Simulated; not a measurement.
**C: relaxing cell and atoms, phonons and elastic constants**

The task, for C: 3 runs in a chain (relaxing cell and atoms, phonons and elastic constants).

Method: DFT r2SCAN, scalar-relativistic, plane waves, PAW.

**What was measured.**

“Orientation Dependence of Cathodoluminescence and Photoluminescence Spectroscopy of Defects in Chemical-Vapor-Deposited Diamond Microcrystal”, 2020, pmc:7730111 reports, for a bulk crystal of C at 300 K: Raman line 1330.6 cm⁻¹.

From “Equation of state of cubic boron nitride at high pressures and temperatures”, 2007, arxiv:cond-mat/0702656, for a bulk crystal of C: bulk modulus 444.8 ± 0.8 GPa.

“Characterization of the Materials Synthesized by High Pressure-High Temperature Treatment of a Polymer Derived t-BC2N Ceramic”, 2011, pmc:5448883 quotes, for a powder of C: lattice constant a 3.567 Å.

The results are compared with them further down.

**1. The system as given**

Symmetry: Fd-3m, No. 227, cubic system. The conventional cell has a = 3.567 Å, b = 3.567 Å, c = 3.567 Å, α = 90.00°, β = 90.00°, γ = 90.00°. Around C (site symmetry -43m) lie 4 C at 1.54 Å.

Structure file:

```
CELL_PARAMETERS angstrom
0.00000 1.78350 1.78350
1.78350 0.00000 1.78350
1.78350 1.78350 0.00000
ATOMIC_POSITIONS crystal
C 0.00000 0.00000 0.00000
C 0.25000 0.25000 0.25000
```

**2. Relaxing cell and atoms: C, no spin**

input.yaml

```yaml
crystal:
  lattice:
    - [0.0, 1.7835, 1.7835]
    - [1.7835, 0.0, 1.7835]
    - [1.7835, 1.7835, 0.0]
  atoms:
    - { symbol: C, position: [0.0, 0.0, 0.0] }
    - { symbol: C, position: [0.25, 0.25, 0.25] }
scf:
  occupations: { method: fixed }
output:
  forces: true
  stress: true
  eigenvalues: true
hamiltonian:
  xc: r2scan
kpoints:
  mp_grid: { grid: [10, 10, 10] }
relax:
  f_tol: 0.002
  cell: { stress_tol: 0.02 }
```

Launch:

```console
$ dft run input.yaml --threads 2 --pin off --max-ram 6144MiB --backend cpu --events-out ev --progress --plain --runs-dir out
```

The program printed:

```text
Engine: dft, x86_64-unknown-linux-gnu
Pseudopotentials: kind: paw
Pseudopotential: C, paw, valence charge 4, recommended cutoff 500 eV (meta_gga), C.paw
Functional definition: r2SCAN
  parameter k0 = 0.174
  parameter k1 = 0.065
  parameter a1 = 4.9479
  exchange = r2scan_x(k0 = k0, k1 = k1, a1 = a1)
  correlation = r2scan_c
Crystal: 2 atoms, lattice volume = 11.346 Å³
Basis set: ecut = 500 eV, 283 PW (Γ), exchange–correlation on 80×80×80 points (64 copies of the dense FFT grid, shifted against one another)
Bands: 8, of which v1, the nominal top of the filled ones, is band 4 counted from 1 (3 counted from 0)
Symmetry: 48 space group operations
Space group: Fd-3m (ITA 227), of the structure as read, at distance tolerance 2.2e-5 Å
k-points: 47 of 1000
Non-local potential: C, projectors of the file, l = 0: 2, l = 1: 2, l = 2: 1
PAW form: soft (Blöchl's): semilocal exchange-correlation on the pseudo side does not see the compensation charge
PAW frozen core: C, regenerated for the run's functional (the file was generated under x = pbe(κ = 0.804, μ = 0.2195149727645171), c = pbe(β = 0.06672455060314922))
PAW one-centre angular grid: C, 302 points (default); XC on 239 of its mesh's 2573 points in the sphere
Initial density: superposition of atomic densities (neutral atoms: chi_scale 0, normalization atom), corrected by the library's trained network
Initial wavefunctions: pseudopotential atomic-orbital guess
Functional: x = r2scan, c = r2scan; τ floored in thin density (d = 2e-4 eV/Å³)
SCF iter   1: F=—  HF=-503.055175 eV  |F-HF|=—  |Δ(HF+E_count)|=         —  Δρ=8.87e-3  dr2=2.39e-3  dr2_τ=3.81e-1  ethr=1.77e-3  ⟨swp⟩=4.0  Hψ=2264  notcnv=0  defer=66
preconditioner: auto → none  [insulator: Δε(μ)=4.333 eV  Ē_g=20.781 eV  n_scr=0 (ndim 8)  ℏωp=31.2 eV  f_vac=0.000  ε∞_Penn≈3.3]
SCF iter   2: F=—  HF=-503.110879 eV  |F-HF|=—  |Δ(HF+E_count)|=   5.57e-2  Δρ=5.56e-3  dr2=9.70e-4  dr2_τ=5.78e-5  ethr=2.99e-5  ⟨swp⟩=2.7  Hψ=1080  notcnv=0  defer=89
SCF iter   3: F=—  HF=-503.110906 eV  |F-HF|=—  |Δ(HF+E_count)|=   2.68e-5  Δρ=1.85e-3  dr2=1.16e-4  dr2_τ=1.62e-5  ethr=1.21e-5  ⟨swp⟩=3.0  Hψ=633  notcnv=0  defer=91
SCF iter   4: F=—  HF=-503.110938 eV  |F-HF|=—  |Δ(HF+E_count)|=   3.24e-5  Δρ=3.85e-4  dr2=5.02e-6  dr2_τ=3.29e-7  ethr=1.46e-6  ⟨swp⟩=1.6  Hψ=448  notcnv=0  defer=6
SCF iter   5: F=—  HF=-503.110942 eV  |F-HF|=—  |Δ(HF+E_count)|=   3.64e-6  Δρ=9.47e-5  dr2=3.08e-7  dr2_τ=3.40e-8  ethr=6.27e-8  ⟨swp⟩=1.4  Hψ=429  notcnv=0
SCF iter   6: F=-503.110942 eV  HF=-503.110942 eV  |F-HF|=1.06e-9  |Δ(HF+E_count)|=   1.78e-7  Δρ=6.46e-6  dr2=1.38e-9  dr2_τ=1.95e-10  ethr=1.25e-9  ⟨swp⟩=5.3  Hψ=1930  notcnv=0
SCF 1 converged in 6 iterations: F = -503.110942 eV  dr2 = 1.38e-9
relax step   1: F+E_penalty+E_count = -503.11094230 eV  Δ(F+E_penalty+E_count) = +0.000e0 eV  max|allowed force component| = 8.327e-17 eV/Å  Δτ_max = 0.0000 Å  P = -2.517 GPa  Ω = 11.346 Å³  (6 SCF iters, dr2 threshold 1.00e-7 eV, accepted)
Crystal: 2 atoms, lattice volume = 11.307 Å³
Initial density: handed on by an earlier stage of this run
Initial wavefunctions: those handed on with the density
iter 1 solved again at ethr=8.90e-7 eV; its pass at ethr=3.10e-3 eV (dr2=7.12e-5 eV) is discarded
SCF iter   1: F=—  HF=-503.111342 eV  |F-HF|=—  |Δ(HF+E_count)|=         —  Δρ=8.34e-4  dr2=6.83e-5  dr2_τ=7.53e-5  ethr=8.90e-7  ⟨swp⟩=1.0  Hψ=2526  notcnv=0
preconditioner: auto → none  [insulator: Δε(μ)=4.404 eV  Ē_g=20.797 eV  n_scr=0 (ndim 8)  ℏωp=31.2 eV  f_vac=0.000  ε∞_Penn≈3.3]
SCF iter   2: F=—  HF=-503.111391 eV  |F-HF|=—  |Δ(HF+E_count)|=   4.86e-5  Δρ=3.54e-4  dr2=1.25e-5  dr2_τ=4.28e-7  ethr=8.54e-7  ⟨swp⟩=2.2  Hψ=546  notcnv=0  defer=41
SCF iter   3: F=-503.111389 eV  HF=-503.111389 eV  |F-HF|=5.38e-9  |Δ(HF+E_count)|=   1.70e-6  Δρ=2.58e-5  dr2=3.76e-8  dr2_τ=4.80e-9  ethr=2.50e-9  ⟨swp⟩=5.0  Hψ=2289  notcnv=0
SCF 2 converged in 3 iterations: F = -503.111389 eV  dr2 = 3.76e-8
relax step   2: F+E_penalty+E_count = -503.11138895 eV  Δ(F+E_penalty+E_count) = -4.467e-4 eV  max|allowed force component| = 1.781e-16 eV/Å  Δτ_max = 0.0000 Å  P = -0.979 GPa  Ω = 11.307 Å³  energy of the carried Pulay correction = +1.853e-5 eV  (3 SCF iters, dr2 threshold 2.00e-7 eV, accepted)
Crystal: 2 atoms, lattice volume = 11.282 Å³
iter 1 solved again at ethr=3.38e-7 eV; its pass at ethr=3.10e-3 eV (dr2=2.71e-5 eV) is discarded
SCF iter   1: F=—  HF=-503.111457 eV  |F-HF|=—  |Δ(HF+E_count)|=         —  Δρ=5.11e-4  dr2=2.59e-5  dr2_τ=3.04e-5  ethr=3.38e-7  ⟨swp⟩=1.0  Hψ=2526  notcnv=0
preconditioner: auto → none  [insulator: Δε(μ)=4.408 eV  Ē_g=20.830 eV  n_scr=0 (ndim 8)  ℏωp=31.3 eV  f_vac=0.000  ε∞_Penn≈3.3]
SCF iter   2: F=—  HF=-503.111477 eV  |F-HF|=—  |Δ(HF+E_count)|=   2.03e-5  Δρ=2.19e-4  dr2=4.83e-6  dr2_τ=1.66e-7  ethr=3.24e-7  ⟨swp⟩=2.0  Hψ=538  notcnv=0  defer=1
SCF iter   3: F=-503.111477 eV  HF=-503.111477 eV  |F-HF|=2.25e-9  |Δ(HF+E_count)|=   5.27e-7  Δρ=1.72e-5  dr2=1.65e-8  dr2_τ=2.03e-9  ethr=2.50e-9  ⟨swp⟩=4.9  Hψ=2156  notcnv=0
SCF 3 converged in 3 iterations: F = -503.111477 eV  dr2 = 1.65e-8
relax step   3: F+E_penalty+E_count = -503.11147680 eV  Δ(F+E_penalty+E_count) = -8.785e-5 eV  max|allowed force component| = 1.897e-16 eV/Å  Δτ_max = 0.0000 Å  P = +0.004 GPa  Ω = 11.282 Å³  energy of the carried Pulay correction = +3.030e-5 eV  (3 SCF iters, dr2 threshold 2.00e-7 eV, accepted)
Initial wavefunctions: pseudopotential atomic-orbital guess (no wavefunctions were taken with the density)
iter 1 solved again at ethr=1.19e-8 eV; its pass at ethr=3.10e-3 eV (dr2=9.51e-7 eV) is discarded
SCF iter   1: F=—  HF=-503.111455 eV  |F-HF|=—  |Δ(HF+E_count)|=         —  Δρ=1.89e-5  dr2=1.59e-8  dr2_τ=4.45e-9  ethr=1.19e-8  ⟨swp⟩=2.6  Hψ=3337  notcnv=0  defer=74
preconditioner: auto → none  [insulator: Δε(μ)=4.407 eV  Ē_g=20.830 eV  n_scr=0 (ndim 8)  ℏωp=31.3 eV  f_vac=0.000  ε∞_Penn≈3.3]
SCF iter   2: F=—  HF=-503.111455 eV  |F-HF|=—  |Δ(HF+E_count)|=   2.77e-9  Δρ=8.64e-6  dr2=2.80e-9  dr2_τ=2.80e-10  ethr=1.99e-10  ⟨swp⟩=1.7  Hψ=461  notcnv=0  defer=74
SCF iter   3: F=—  HF=-503.111455 eV  |F-HF|=—  |Δ(HF+E_count)|=   1.66e-9  Δρ=7.37e-7  dr2=1.10e-11  dr2_τ=4.11e-12  ethr=3.50e-11  ⟨swp⟩=2.2  Hψ=573  notcnv=0  defer=74
SCF iter   4: F=-503.111455 eV  HF=-503.111455 eV  |F-HF|=1.71e-13  |Δ(HF+E_count)|=  3.59e-11  Δρ=2.66e-8  dr2=5.58e-14  dr2_τ=8.24e-15  ethr=1.00e-12  ⟨swp⟩=7.8  Hψ=2036  notcnv=0
SCF 4 converged in 4 iterations: F = -503.111455 eV  dr2 = 5.58e-14
relax step   4: F+E_penalty+E_count = -503.11145521 eV  Δ(F+E_penalty+E_count) = +2.159e-5 eV  max|allowed force component| = 2.544e-16 eV/Å  Δτ_max = 0.0000 Å  P = +0.003 GPa  Ω = 11.282 Å³  stress off target by 3.30e-3 GPa  SCF on the basis re-selected at this cell (its energy is not comparable with the rows above)  (4 SCF iters)
basis re-selected at this cell: Δ(F+E_penalty+E_count) = +2.159e-5 eV, ΔP = -0.000 GPa vs the last step (what re-selecting the basis moved, of the pressure what is left beyond the Pulay correction that the steps carried, after the strain that the cell walked since its last selection, with what the two solves' SCF thresholds leave and, on support functions, any second-order correction that the steps lacked; it is no measure of the basis error at this ecutwfc). This SCF's stress stands 3.30e-3 GPa from its target on what of the cell is left free (relax.cell.stress_tol is 2.00e-2 GPa) and its largest allowed force component is 2.54e-16 eV/Å (relax.f_tol is 2.00e-3 eV/Å): within both
SCF converged after 4 iterations
Free energy (F): -503.111455 eV
Harris-Foulkes:  -503.111455 eV  (|F-HF|=1.71e-13)
Internal energy: -503.111455 eV  (E = F + TS)
E sigma→0 (E₀):  -503.111455 eV
Fermi energy:    13.386908 eV
--- Per-component energies (eV) ---
  E_band       = 30.778754
  E_kinetic    = 184.519964
  E_local      = -120.752802  (includes V_loc(G=0)·N_el)
  E_nonlocal   = 52.586735
  E_hartree    = 26.605944
  E_xc         = -95.961486
  E_vxc        = -132.608637  (∫ρ·V_xc dr)
  E_paw        = -201.468008  (= ΣΔE_a)
  E_vpaw       = -13.175525  (= ΣTr[D̂ρ^β])
  E_aug_tail   = 0.000008  (compensation charges beyond the density's cutoff)
  E_vtau       = 6.997126  (kinetic-family band-sum trace: ∫τ·v_τ [+ j·A + Jᵃ·Aᵃ] dr)
  E_ewald      = -348.592263
  E_core_change = -0.049547  (= ΣΔE_core)
  E_smearing   = -0.000000  (= −TS)
  E_closure    = -0.000000  (closes the sum)
  Σ components = -503.111455   (vs F -503.111455, Δ=0.00e0)
--- Forces (eV/Å), atoms counted from 1 ---
  atom   1  C     -0.00000000    -0.00000000    -0.00000000
  atom   2  C     -0.00000000     0.00000000     0.00000000
  max |Σ_I F_I| component: 7.40e-17 eV/Å
--- Stress (GPa, compression-positive) ---
        0.003305       0.000000      -0.000000
        0.000000       0.003305      -0.000000
        0.000000      -0.000000       0.003305
  P = ⅓ Tr σ = 0.0033 GPa (0.033 kbar)
--- Band table (eV; the first three rows and the last of 47) ---
  k-point 0: bands = ["-9.3611", "13.3869", "13.3869", "13.3869", "19.2824", "19.2824", "19.2824", "27.2901"]
  k-point 1: bands = ["-9.0711", "11.5906", "12.9099", "12.9099", "19.9099", "19.9099", "20.2904", "27.5819"]
  k-point 2: bands = ["-8.2067", "8.1812", "11.9757", "11.9757", "21.1174", "21.1174", "21.5351", "28.3914"]
  k-point 46: bands = ["0.4628", "0.4628", "4.8418", "4.8418", "23.3180", "23.3180", "27.6878", "27.6878"]
--- Relaxed structure (3 steps of the walk, 3 accepted, 1 SCFs on fresh bases) ---
  F+E_penalty+E_count = -503.11145521 eV   max|allowed force component| = 2.544e-16 eV/Å   (the final SCF, on the basis selected at the relaxed cell)
  cell:  # Å, volume = 11.2822 Å³
    - [1.3375351586350926e-34, 1.7801423675483965, 1.7801423675483965]
    - [1.7801423675483965, 1.8470723619246517e-34, 1.7801423675483965]
    - [1.7801423675483965, 1.7801423675483965, -1.2738430082238982e-35]
  atoms:
    - { symbol: C, position: [-1.181096650784154e-35, -2.4184359992246965e-35, 3.936988835947177e-36] }
    - { symbol: C, position: [0.25, 0.25, 0.25] }
```

Wall time 1.7 s (2 threads of Intel Xeon at 2.30GHz, shared host); peak memory 0.35 GiB.

The steps of the relaxation:

| step | energy from step 1 (eV/cell) | largest force component (eV/Å) | pressure (GPa) | volume (Å³) |
| --- | --- | --- | --- | --- |
| 1 | 0.0000 | 0.0000 | -2.52 | 11.35 |
| 2 | -0.0004 | 0.0000 | -0.98 | 11.31 |
| 3 | -0.0005 | 0.0000 | 0.00 | 11.28 |
| 4 | -0.0005 | 0.0000 | 0.00 | 11.28 |

Step 1 is the start. Step 4 repeats the geometry before it on a plane-wave basis chosen anew for that cell, so its energy need not be comparable with the rows above.

Lengths and angles in the start's conventional setting:

|  | before | after | change |
| --- | --- | --- | --- |
| a (Å) | 3.567 | 3.560 | -0.2 % |
| b (Å) | 3.567 | 3.560 | -0.2 % |
| c (Å) | 3.567 | 3.560 | -0.2 % |
| volume (Å³/atom) | 5.67 | 5.64 | -0.6 % |
| shortest distance (Å) | 1.545 | 1.542 | -0.2 % |
| space group (0.01 Å) | Fd-3m | Fd-3m | same |

The run keeps the 48 symmetry operations of the start, so it could not have lowered the symmetry.

**3. Phonons**

It takes the final geometry of step 2.

input.yaml

```yaml
crystal:
  lattice:
    - [0.0, 1.7801423675, 1.7801423675]
    - [1.7801423675, 0.0, 1.7801423675]
    - [1.7801423675, 1.7801423675, 0.0]
  atoms:
    - { symbol: C, position: [0.0, 0.0, 0.0] }
    - { symbol: C, position: [0.25, 0.25, 0.25] }
scf:
  occupations: { method: fixed }
output: {}
hamiltonian:
  xc: r2scan
kpoints:
  mp_grid: { grid: [10, 10, 10] }
phonons:
  method: dfpt
  dielectric: true
  rigid_motions: translations
```

Launch:

```console
$ dft run input.yaml --threads 2 --pin off --max-ram 6144MiB --backend cpu --events-out ev --progress --plain --runs-dir out
```

The program printed:

```text
[... 9 set-up lines as earlier in the session ...]
Crystal: 2 atoms, lattice volume = 11.282 Å³
Basis set: ecut = 500 eV, 283 PW (Γ), exchange–correlation on 100×100×100 points (125 copies of the dense FFT grid, shifted against one another)
Bands: 8, of which v1, the nominal top of the filled ones, is band 4 counted from 1 (3 counted from 0)
[... 1 set-up line as earlier in the session ...]
k-points: 171 of 1000 (irreducible under 4 space group operations, time reversal used)
[... 7 set-up lines as earlier in the session ...]
SCF iter   1: F=—  HF=-503.055140 eV  |F-HF|=—  |Δ(HF+E_count)|=         —  Δρ=8.87e-3  dr2=2.39e-3  dr2_τ=3.87e-1  ethr=1.77e-3  ⟨swp⟩=4.0  Hψ=8204  notcnv=0  defer=255
preconditioner: auto → none  [insulator: Δε(μ)=4.344 eV  Ē_g=20.867 eV  n_scr=0 (ndim 8)  ℏωp=31.3 eV  f_vac=0.000  ε∞_Penn≈3.2]
SCF iter   2: F=—  HF=-503.111391 eV  |F-HF|=—  |Δ(HF+E_count)|=   5.63e-2  Δρ=5.57e-3  dr2=9.68e-4  dr2_τ=5.83e-5  ethr=2.99e-5  ⟨swp⟩=2.7  Hψ=3924  notcnv=0  defer=329
SCF iter   3: F=—  HF=-503.111419 eV  |F-HF|=—  |Δ(HF+E_count)|=   2.74e-5  Δρ=1.85e-3  dr2=1.15e-4  dr2_τ=1.63e-5  ethr=1.21e-5  ⟨swp⟩=3.0  Hψ=2326  notcnv=0  defer=337
SCF iter   4: F=—  HF=-503.111451 eV  |F-HF|=—  |Δ(HF+E_count)|=   3.22e-5  Δρ=3.72e-4  dr2=4.65e-6  dr2_τ=3.09e-7  ethr=1.44e-6  ⟨swp⟩=1.7  Hψ=1695  notcnv=0  defer=21
SCF iter   5: F=—  HF=-503.111454 eV  |F-HF|=—  |Δ(HF+E_count)|=   2.59e-6  Δρ=9.13e-5  dr2=2.84e-7  dr2_τ=3.10e-8  ethr=5.82e-8  ⟨swp⟩=1.4  Hψ=1534  notcnv=0
SCF iter   6: F=—  HF=-503.111454 eV  |F-HF|=—  |Δ(HF+E_count)|=   6.05e-7  Δρ=5.79e-6  dr2=1.10e-9  dr2_τ=1.62e-10  ethr=3.55e-9  ⟨swp⟩=2.2  Hψ=2046  notcnv=0
SCF iter   7: F=-503.111454 eV  HF=-503.111454 eV  |F-HF|=3.41e-12  |Δ(HF+E_count)|=  9.59e-10  Δρ=3.57e-7  dr2=4.00e-12  dr2_τ=5.21e-13  ethr=1.25e-12  ⟨swp⟩=7.0  Hψ=7501  notcnv=0
SCF 1 converged in 7 iterations: F = -503.111454 eV  dr2 = 4.00e-12
NSCF: frozen V_eff on 2 k-points
DFPT response loops at Γ: preconditioner auto → none (the input reference at scf.mixing.eps_inf says where Resta's filter doesn't serve); β = 0.50; Broyden in place of MSR1
── the response to a field inside a basis, on 10×10×10 k-points: an SCF that follows is theirs, and a resumed run solves both again ──
Bands: 5, of which v1, the nominal top of the filled ones, is band 4 counted from 1 (3 counted from 0)
k-points: 110 of 1000 (irreducible under 12 space group operations)
[... 2 set-up lines as earlier in the session ...]
Eigensolver: Dense (110 Hₖ)
SCF iter   1: F=—  HF=-503.110772 eV  |F-HF|=—  |Δ(HF+E_count)|=         —  Δρ=1.39e-4  dr2=3.11e-7  dr2_τ=9.80e-7  ethr=1.00e-1
preconditioner: auto → none  [insulator: Δε(μ)=4.700 eV  Ē_g=16.953 eV  n_scr=0 (ndim 8)  ℏωp=31.3 eV  f_vac=0.000  ε∞_Penn≈4.4]
SCF iter   2: F=-503.110774 eV  HF=-503.110774 eV  |F-HF|=2.70e-7  |Δ(HF+E_count)|=   1.58e-6  Δρ=7.30e-5  dr2=8.68e-8  dr2_τ=2.73e-8  ethr=3.89e-9
SCF 1 converged in 2 iterations: F = -503.110774 eV  dr2 = 8.68e-8
DFPT response loops at Γ: mixed as the last ones told, above
SCF converged after 7 iterations
Free energy (F): -503.111454 eV
Harris-Foulkes:  -503.111454 eV  (|F-HF|=3.41e-12)
Internal energy: -503.111454 eV  (E = F + TS)
E sigma→0 (E₀):  -503.111454 eV
Fermi energy:    13.386914 eV
--- Per-component energies (eV) ---
  E_band       = 30.778814
  E_kinetic    = 184.519942
  E_local      = -120.752729  (includes V_loc(G=0)·N_el)
  E_nonlocal   = 52.586691
  E_hartree    = 26.605924
  E_xc         = -95.961476
  E_vxc        = -132.608521  (∫ρ·V_xc dr)
  E_paw        = -201.468003  (= ΣΔE_a)
  E_vpaw       = -13.175518  (= ΣTr[D̂ρ^β])
  E_aug_tail   = 0.000008  (compensation charges beyond the density's cutoff)
  E_vtau       = 6.997097  (kinetic-family band-sum trace: ∫τ·v_τ [+ j·A + Jᵃ·Aᵃ] dr)
  E_ewald      = -348.592263
  E_core_change = -0.049547  (= ΣΔE_core)
  E_smearing   = -0.000000  (= −TS)
  E_closure    = -0.000000  (closes the sum)
  Σ components = -503.111454   (vs F -503.111454, Δ=0.00e0)
--- Band table (eV; the first three rows and the last of 171) ---
  k-point 0: bands = ["-9.3610", "13.3869", "13.3869", "13.3869", "19.2824", "19.2824", "19.2824", "27.2901"]
  k-point 1: bands = ["-9.0711", "11.5906", "12.9099", "12.9099", "19.9099", "19.9099", "20.2904", "27.5819"]
  k-point 2: bands = ["-8.2067", "8.1812", "11.9757", "11.9757", "21.1174", "21.1174", "21.5351", "28.3914"]
  k-point 170: bands = ["-0.7181", "1.2630", "4.2808", "6.0520", "23.4335", "24.5406", "27.1572", "27.4032"]
--- Phonons (Γ-DFPT): 1 representative perturbation + reference, on 171 of 1000 k-points (Σ response iterations 5) ---
  k mesh reduced under 4 symmetry operations, with k and −k counted as one. Each operation leaves every solved perturbation unchanged. A smaller set is not considered because the functional reads the kinetic-energy density
  ASR residual: 2.880e-4 → 0.000e0 eV/Å²; symmetrization residual: 4.974e-14 eV/Å²
  ASR residual per site (eV/Å²): 2.88e-4 2.88e-4
  Γ frequencies (cm⁻¹): 0.00 0.00 0.00 1323.99 1323.99 1323.99
  ε∞ (high-frequency dielectric tensor):
        5.779242     0.000000     0.000000
        0.000000     5.779242     0.000000
        0.000000     0.000000     5.779242
  ε⁰ (static dielectric tensor: ions relaxed, cell fixed):
        5.779242     0.000000     0.000000
        0.000000     5.779242     0.000000
        0.000000     0.000000     5.779242
  ε⁰ − ε∞ (ionic part):
        0.000000     0.000000    -0.000000
        0.000000     0.000000    -0.000000
       -0.000000    -0.000000     0.000000
  softest optical mode at Γ: 1323.99 cm⁻¹; the repairs (sum rule, projections) moved no ω² at Γ by more than (2.55 cm⁻¹)²
  Born effective charges Z* (e; rows j = field, columns β = displacement):
    site 0:
         0.00000   -0.00000   -0.00000
         0.00000    0.00000   -0.00000
        -0.00000    0.00000    0.00000
    site 1:
         0.00000    0.00000    0.00000
        -0.00000    0.00000    0.00000
         0.00000   -0.00000    0.00000
  Z* charge neutrality: 1.543e-4 e pre-enforcement
  solved inside a basis spanned on kpoints, on 10×10×10 k-points, its susceptibility summed on 14×14×14: ε∞ is read to err by 1.5e-2, Z* by 4.1e-3 e (field_mesh: kpoints solves on kpoints)
  optical modes at Γ without the LO–TO term, one row a degenerate level:
      ω (cm⁻¹)  modes    IR ((D/Å)²/amu)
       1323.99      3             0.0000
  optical modes at Γ + LO–TO along q̂ = [1.0000, 0.0000, 0.0000]:
      ω (cm⁻¹)  modes    IR ((D/Å)²/amu)
       1323.99      3             0.0000
  optical modes at Γ + LO–TO along q̂ = [0.0000, 1.0000, 0.0000]:
      ω (cm⁻¹)  modes    IR ((D/Å)²/amu)
       1323.99      3             0.0000
  optical modes at Γ + LO–TO along q̂ = [0.0000, 0.0000, 1.0000]:
      ω (cm⁻¹)  modes    IR ((D/Å)²/amu)
       1323.99      3             0.0000
```

Wall time 8.7 s (2 threads of Intel Xeon at 2.30GHz, shared host); peak memory 0.6 GiB.

Optical levels at the zone centre, without the three acoustic modes and without the macroscopic field of LO modes (i: imaginary):

| cm⁻¹ | meV | modes | IR intensity ((D/Å)²/amu) |
| --- | --- | --- | --- |
| 1324 | 164.2 | 3 | 0.00 |

Diagonal Born charges in e, distinct sites:

| atom | Z*xx | Z*yy | Z*zz | mean |
| --- | --- | --- | --- | --- |
| C1 | 0.00 | 0.00 | 0.00 | 0.00 |

[end of part 1 of 2]
